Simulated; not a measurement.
# Nb3Si: response to strain

Aim: deform Nb3Si (equal xx and yy strain of +2 %) and compute stress, forces and field gradients with LAPW, PAW and all-electron datasets made for the crystal.

Method: DFT LDA, scalar-relativistic.

## 1. Starting point

The structure is cubic, space group Pm-3m (No. 221). The conventional cell has a = 4.220 Å, b = 4.220 Å, c = 4.220 Å, α = 90.00°, β = 90.00°, γ = 90.00°. Nb (site symmetry 4/mmm) is surrounded by 8 Nb at 2.98 Å and 4 Si at 2.98 Å. Around Si (site symmetry m-3m) lie 12 Nb at 2.98 Å.

Coordinates:

```xyz
4
Lattice="4.2200 0.0000 0.0000 0.0000 4.2200 0.0000 0.0000 0.0000 4.2200" Properties=species:S:1:pos:R:3 pbc="T T T"
Nb    0.0000    2.1100    2.1100
Nb    2.1100    0.0000    2.1100
Nb    2.1100    2.1100    0.0000
Si    0.0000    0.0000    0.0000
```

Atoms are numbered in the order of the input: Nb1, Nb2, Nb3, Si4.

## 2. The deformed structure

Space group Pm-3m before, P4/mmm after.

## 3. All-electron LAPW

File input.yaml:

```yaml
crystal:
  lattice:
    - [4.3044, 0.0, 0.0]
    - [0.0, 4.3044, 0.0]
    - [0.0, 0.0, 4.22]
  atoms:
    - { symbol: Nb, position: [0.0, 0.5, 0.5] }
    - { symbol: Nb, position: [0.5, 0.0, 0.5] }
    - { symbol: Nb, position: [0.5, 0.5, 0.0] }
    - { symbol: Si, position: [0.0, 0.0, 0.0] }
kpoints:
  mp_grid: { grid: [8, 8, 8] }
  band_path:
    path:
      - [0.0, 0.0, 0.0]
      - [0.0, 0.5, 0.0]
      - [0.5, 0.5, 0.0]
      - [0.0, 0.0, 0.0]
      - [0.0, 0.0, 0.5]
      - [0.0, 0.5, 0.5]
      - [0.5, 0.5, 0.5]
      - [0.0, 0.0, 0.5]
      - [0.0, 0.5, 0.0]
    npoints: 5
scf:
  occupations: { method: fermi_dirac, width: 0.05 }
hamiltonian:
  xc: lda
  pseudopotentials: { kind: all_electron, lapw: { basis_error: 0.001 } }
output:
  forces: true
  stress: true
  eigenvalues: true
```

Launch:

```
> dft run input.yaml --threads 1 --pin off --max-ram 4096MiB --backend cpu --events-out ev --progress --plain --runs-dir out
```

The program printed, cut to the lines that bear on the results:

```text
LAPW: plane waves up to 7.186 Å⁻¹, error target 1.0e-3 eV per atom; small_component_spin mean_spin; Si in spheres of 1.507 Å, 12 of its electrons in bands, Dirac shells []; Nb in spheres of 1.507 Å, 23 of its electrons in bands, Dirac shells []
[...]
Pseudopotentials: kind: all_electron
Pseudopotential: Nb, LAPW, valence charge 23, Koelling and Harmon's equation, gaussian nucleus
Pseudopotential: Si, LAPW, valence charge 12, Koelling and Harmon's equation, gaussian nucleus
Functional definition: SPW92
[...]
Crystal: 4 atoms, lattice volume = 78.188 Å³
Basis set: ecut = 196.72619827299533 eV, 477 PW (Γ), exchange–correlation at level 2
Bands: 49, of which v1, the nominal top of the filled ones, is band 41 counted from 1 (40 counted from 0)
Symmetry: 16 space group operations
Space group: P4/mmm (ITA 123), of the structure as read, at distance tolerance 4.3e-5 Å
k-points: 75 of 512
[...]
SCF iter   1: F=—  HF=-319375.519728 eV  |F-HF|=—  |Δ(HF+E_count)|=         —  Δρ=4.17e-2  dr2=1.64e0  ethr=2.01e-3  ⟨swp⟩=2.0  Hψ=23782  notcnv=0
[...]
the basis was enlarged: its passes take 964.7 KiB over the memory plan, 1 of 1 planned eigensolver slots
[...]
SCF iter  11: F=-319373.384725 eV  HF=-319373.384725 eV  |F-HF|=4.29e-8  |Δ(HF+E_count)|=   6.56e-8  Δρ=5.23e-6  dr2=3.76e-8  ethr=3.15e-10  ⟨swp⟩=2.9  Hψ=11329  notcnv=0
[...]
NSCF: frozen V_eff on 41 k-points
SCF converged after 11 iterations
Free energy (F): -319373.384725 eV
[...]
E sigma→0 (E₀):  -319373.362468 eV
Entropy (-TS):   -0.044514 eV (-11.129 meV/atom)
Fermi energy:    15.563227 eV
[...]
--- Forces (eV/Å), atoms counted from 1 ---
  atom   1  Nb     0.00000000     0.00000000     0.00000000
  atom   2  Nb    -0.00000000     0.00000000     0.00000000
  atom   3  Nb     0.00000000     0.00000000     0.00000000
  atom   4  Si     0.00000000     0.00000000     0.00000000
[...]
--- Stress (GPa, compression-positive) ---
      -25.921369       0.000000       0.000000
        0.000000     -25.921369       0.000000
        0.000000       0.000000     -27.265505
  P = ⅓ Tr σ = -26.3694 GPa (-263.694 kbar)
--- Band table (eV; the first three rows and the last of 75) ---
[...]
```

Wall time 37 s (1 thread of Intel Xeon 6975P-C (Granite Rapids), shared host); peak memory 0.71 GiB.

This run gives: pressure -26.37 GPa; no gap.

## 4. PAW with frozen cores

File input.yaml:

```yaml
crystal:
  lattice:
    - [4.3044, 0.0, 0.0]
    - [0.0, 4.3044, 0.0]
    - [0.0, 0.0, 4.22]
  atoms:
    - { symbol: Nb, position: [0.0, 0.5, 0.5] }
    - { symbol: Nb, position: [0.5, 0.0, 0.5] }
    - { symbol: Nb, position: [0.5, 0.5, 0.0] }
    - { symbol: Si, position: [0.0, 0.0, 0.0] }
kpoints:
  mp_grid: { grid: [8, 8, 8] }
scf:
  occupations: { method: fermi_dirac, width: 0.05 }
hamiltonian:
  xc: lda
  pseudopotentials: { kind: paw }
output:
  forces: true
  stress: true
  eigenvalues: true
  efg: { contact_densities: true }
  write_density: true
  write_potential: true
  elf: true
  volumetric_format: npy
```

Launch:

```
> dft run input.yaml --threads 1 --pin off --max-ram 4096MiB --backend cpu --events-out ev --progress --plain --runs-dir out
```

The program printed, cut to the lines that bear on the results:

```text
Nb: output.efg is read without spin–orbit coupling, which moves field gradients at and beside such atoms by some per cent and up to a factor of two; PAW files take it under magnetization.noncollinear and magnetization.spin_orbit
[...]
Pseudopotentials: kind: paw
Pseudopotential: Nb, paw, valence charge 13, recommended cutoff 420 eV (normal)
Pseudopotential: Si, paw, valence charge 4, recommended cutoff 420 eV (normal)
Functional definition: SPW92
[...]
Crystal: 4 atoms, lattice volume = 78.188 Å³
Basis set: ecut = 420 eV, 1519 PW (Γ)
Bands: 26, of which v1, the nominal top of the filled ones, is band 22 counted from 1 (21 counted from 0)
Symmetry: 16 space group operations
Space group: P4/mmm (ITA 123), of the structure as read, at distance tolerance 4.3e-5 Å
k-points: 75 of 512
[...]
--- Stress (GPa, compression-positive) ---
      -25.917047       0.000000       0.000000
        0.000000     -25.917047       0.000000
        0.000000       0.000000     -27.258257
  P = ⅓ Tr σ = -26.3641 GPa (-263.641 kbar)
--- PAW observables at the nuclei: V_zz in 10²¹ V/m², potentials from the cell's mean, atoms counted from 1 ---
  atom   1  Nb V_zz =    -8.847802   η = 0.0900   by run symmetry: allowed
            electrostatic potential = -6140.332726 V   contact ρ = 538575.677060 e/Å³
  atom   2  Nb V_zz =    -8.847802   η = 0.0900   by run symmetry: allowed
            electrostatic potential = -6140.332726 V   contact ρ = 538575.677060 e/Å³
  atom   3  Nb V_zz =    -7.055969   η = 0.0000   by run symmetry: allowed
            electrostatic potential = -6140.379163 V   contact ρ = 538576.476461 e/Å³
  atom   4  Si V_zz =    -0.111284   η = 0.0000   by run symmetry: allowed
            electrostatic potential = -1366.186266 V   contact ρ = 12691.240364 e/Å³
--- Band table (eV; the first three rows and the last of 75) ---
[... band rows left out ...]
[...]
```

It took 5.1 s on 1 thread of Intel Xeon 6975P-C (Granite Rapids), shared host; peak memory 0.51 GiB.

Result: pressure -26.36 GPa; no gap; Vzz Nb1 -8.85 (η = 0.09), Nb3 -7.06 (η = 0.00), Si4 -0.11 (η = 0.00) (10²¹ V/m²).

Density in a lattice plane of the grid's cell (edges 4.30 and 4.22 Å, at 0.000 of the third edge), which holds Nb and Si.

Ten even steps from ' ' (0.04 e/Å³) to '@' (5.10 e/Å³):
```
                                                
                                                
                                                
                                                
                                                
                  ....::::::....                
                ..::==++**++==::..              
              ..::==##%%@@%%##==::..            
              ..--**@@@@@@@@@@**--..            
              ::==##@@@@%%@@@@##==::            
              ..--**@@@@@@@@@@**--..            
              ..::==##%%@@%%##==::..            
                ..::==++**++==::..              
                  ....::::::....                
                                                
                                                
                                                
                                                
                                                
                                                
```
Columns run along the first of these edges and rows up along the second, over one cell in 24 and 20 even steps from the bottom left corner. Atoms in the plane (fractional): Nb at (0.50, 0.50), Si at (0.00, 0.00).

ELF in the same plane.

Ten even steps from ' ' (0.05) to '@' (0.75):
```
==----++%%@@@@##**++==------==++**##@@@@%%++----
--==++##%%@@%%##++==----::----==++##%%@@%%##++==
****##@@@@@@##**==::::......::::==**##@@@@@@##**
%%@@@@@@@@##**--::..............::--**##@@@@@@@@
@@@@@@%%##++--..  ....::::::....  ..--++##%%@@@@
%%####**++--..  ..::==**##**==::..  ..--++**####
****++==--..  ..--**%%@@@@@@%%**--..  ..--==++**
======--::....--**%%@@@@%%@@@@%%**--....::--====
------::....::++%%@@%%++--++%%@@%%++::....::----
------::....::++@@@@##::  ::##@@@@++::....::----
------::....::++%%@@%%++--++%%@@%%++::....::----
======--::....--**%%@@@@%%@@@@%%**--....::--====
****++==--..  ..--**%%@@@@@@%%**--..  ..--==++**
%%####**++--..  ..::==**##**==::..  ..--++**####
@@@@@@%%##++--..  ....::::::....  ..--++##%%@@@@
%%@@@@@@@@##**--::..............::--**##@@@@@@@@
****##@@@@@@##**==::::......::::==**##@@@@@@##**
--==++##%%@@%%##++==----::----==++##%%@@%%##++==
==----++%%@@@@##**++==------==++**##@@@@%%++----
**==--++##@@@@%%**++==------==++**%%@@@@##++--==
```
Columns run along the first of these edges and rows up along the second, over one cell in 24 and 20 even steps from the bottom left corner. Atoms in the plane (fractional): Nb at (0.50, 0.50), Si at (0.00, 0.00).

Both are smooth fields of the valence electrons: close to the nuclei they are not physical.

The highest ELF values outside the cores: 0.75 in the shell around Si, 1.0 Å from Si; 0.50 between the atoms, 2.1 Å from Nb.

## 5. Datasets made for this crystal

Changes to input.yaml since step 4:

```diff
@@ -16,3 +16,3 @@
   xc: lda
-  pseudopotentials: { kind: paw }
+  pseudopotentials: { kind: all_electron, datasets: crystal }
 output:
@@ -22,5 +22 @@
   efg: { contact_densities: true }
-  write_density: true
-  write_potential: true
-  elf: true
-  volumetric_format: npy
```

Launch:

```
> dft run input.yaml --threads 1 --pin off --max-ram 4096MiB --backend cpu --events-out ev --progress --plain --runs-dir out
```

The program printed, cut to the lines that bear on the results:

```text
[...]
band count auto-derived: 35 (N_el = 43.0; filled up to band 22; 26 by the electrons, moments and atoms)
Nb: output.efg is read without spin–orbit coupling, which moves field gradients at and beside such atoms by some per cent and up to a factor of two; PAW files take it under magnetization.noncollinear and magnetization.spin_orbit
[...]
Pseudopotentials: kind: all_electron
Pseudopotential: Nb, paw, valence charge 13, recommended cutoff 240 eV (normal), Koelling and Harmon's equation, gaussian nucleus
Pseudopotential: Si, paw, valence charge 4, recommended cutoff 240 eV (normal), Koelling and Harmon's equation, gaussian nucleus
Functional definition: SPW92
[...]
Crystal: 4 atoms, lattice volume = 78.188 Å³
Basis set: ecut = 240 eV, 667 PW (Γ)
Bands: 35, of which v1, the nominal top of the filled ones, is band 22 counted from 1 (21 counted from 0)
Symmetry: 16 space group operations
[...]
--- Stress (GPa, compression-positive) ---
      -25.919428       0.000000       0.000000
        0.000000     -25.919428       0.000000
        0.000000       0.000000     -27.263259
  P = ⅓ Tr σ = -26.3674 GPa (-263.674 kbar)
--- PAW observables at the nuclei: V_zz in 10²¹ V/m², potentials from the cell's mean, atoms counted from 1 ---
  atom   1  Nb V_zz =    -9.091940   η = 0.0892   by run symmetry: allowed
            electrostatic potential = -6136.300072 V   contact ρ = 538624.745788 e/Å³
  atom   2  Nb V_zz =    -9.091940   η = 0.0892   by run symmetry: allowed
            electrostatic potential = -6136.300072 V   contact ρ = 538624.745786 e/Å³
  atom   3  Nb V_zz =    -7.258482   η = 0.0000   by run symmetry: allowed
            electrostatic potential = -6136.347061 V   contact ρ = 538625.544039 e/Å³
  atom   4  Si V_zz =    -0.110292   η = 0.0000   by run symmetry: allowed
            electrostatic potential = -1363.199441 V   contact ρ = 12700.035241 e/Å³
--- Band table (eV; the first three rows and the last of 75) ---
[...]
```

Wall time 15 s (1 thread of Intel Xeon 6975P-C (Granite Rapids), shared host); peak memory 0.73 GiB.

Result: pressure -26.37 GPa; no gap; Vzz Nb1 -9.09 (η = 0.09), Nb3 -7.26 (η = 0.00), Si4 -0.11 (η = 0.00) (10²¹ V/m²).

## 6. Side by side

Stress (GPa, compression positive):

| method | xx | yy | zz | yz | xz | xy |
| --- | --- | --- | --- | --- | --- | --- |
| LAPW | -25.92 | -25.92 | -27.27 | 0.00 | 0.00 | 0.00 |
| PAW | -25.92 | -25.92 | -27.26 | 0.00 | 0.00 | 0.00 |
| crystal datasets | -25.92 | -25.92 | -27.26 | 0.00 | 0.00 | 0.00 |

| method | pressure (GPa) | Vzz Nb1 (10²¹ V/m²) | Vzz Nb3 (10²¹ V/m²) | Vzz Si4 (10²¹ V/m²) | SCF cycles, by the record's count |
| --- | --- | --- | --- | --- | --- |
| LAPW | -26.37 | – | – | – | 11 |
| PAW | -26.36 | -8.85 | -7.06 | -0.11 | 6 |
| crystal datasets | -26.37 | -9.09 | -7.26 | -0.11 | 10 |

## 7. Summary of results

```
                                 quantity                                                 value
                                 pressure  LAPW -26.37, PAW -26.36, crystal datasets -26.37 GPa
largest shear or deviatoric stress (LAPW)                                              0.90 GPa
```

**Reading.** The largest part of the stress beyond the pressure is 0.90 GPa in size, in the zz component; the atoms are carried along and not relaxed. No run of the undeformed cell stands beside it, so pressure and stress hold what the given cell had before the change, as far as its symmetry allows. PAW: stress within 0.01 GPa of LAPW. Crystal datasets: stress within 0.01 GPa of LAPW.
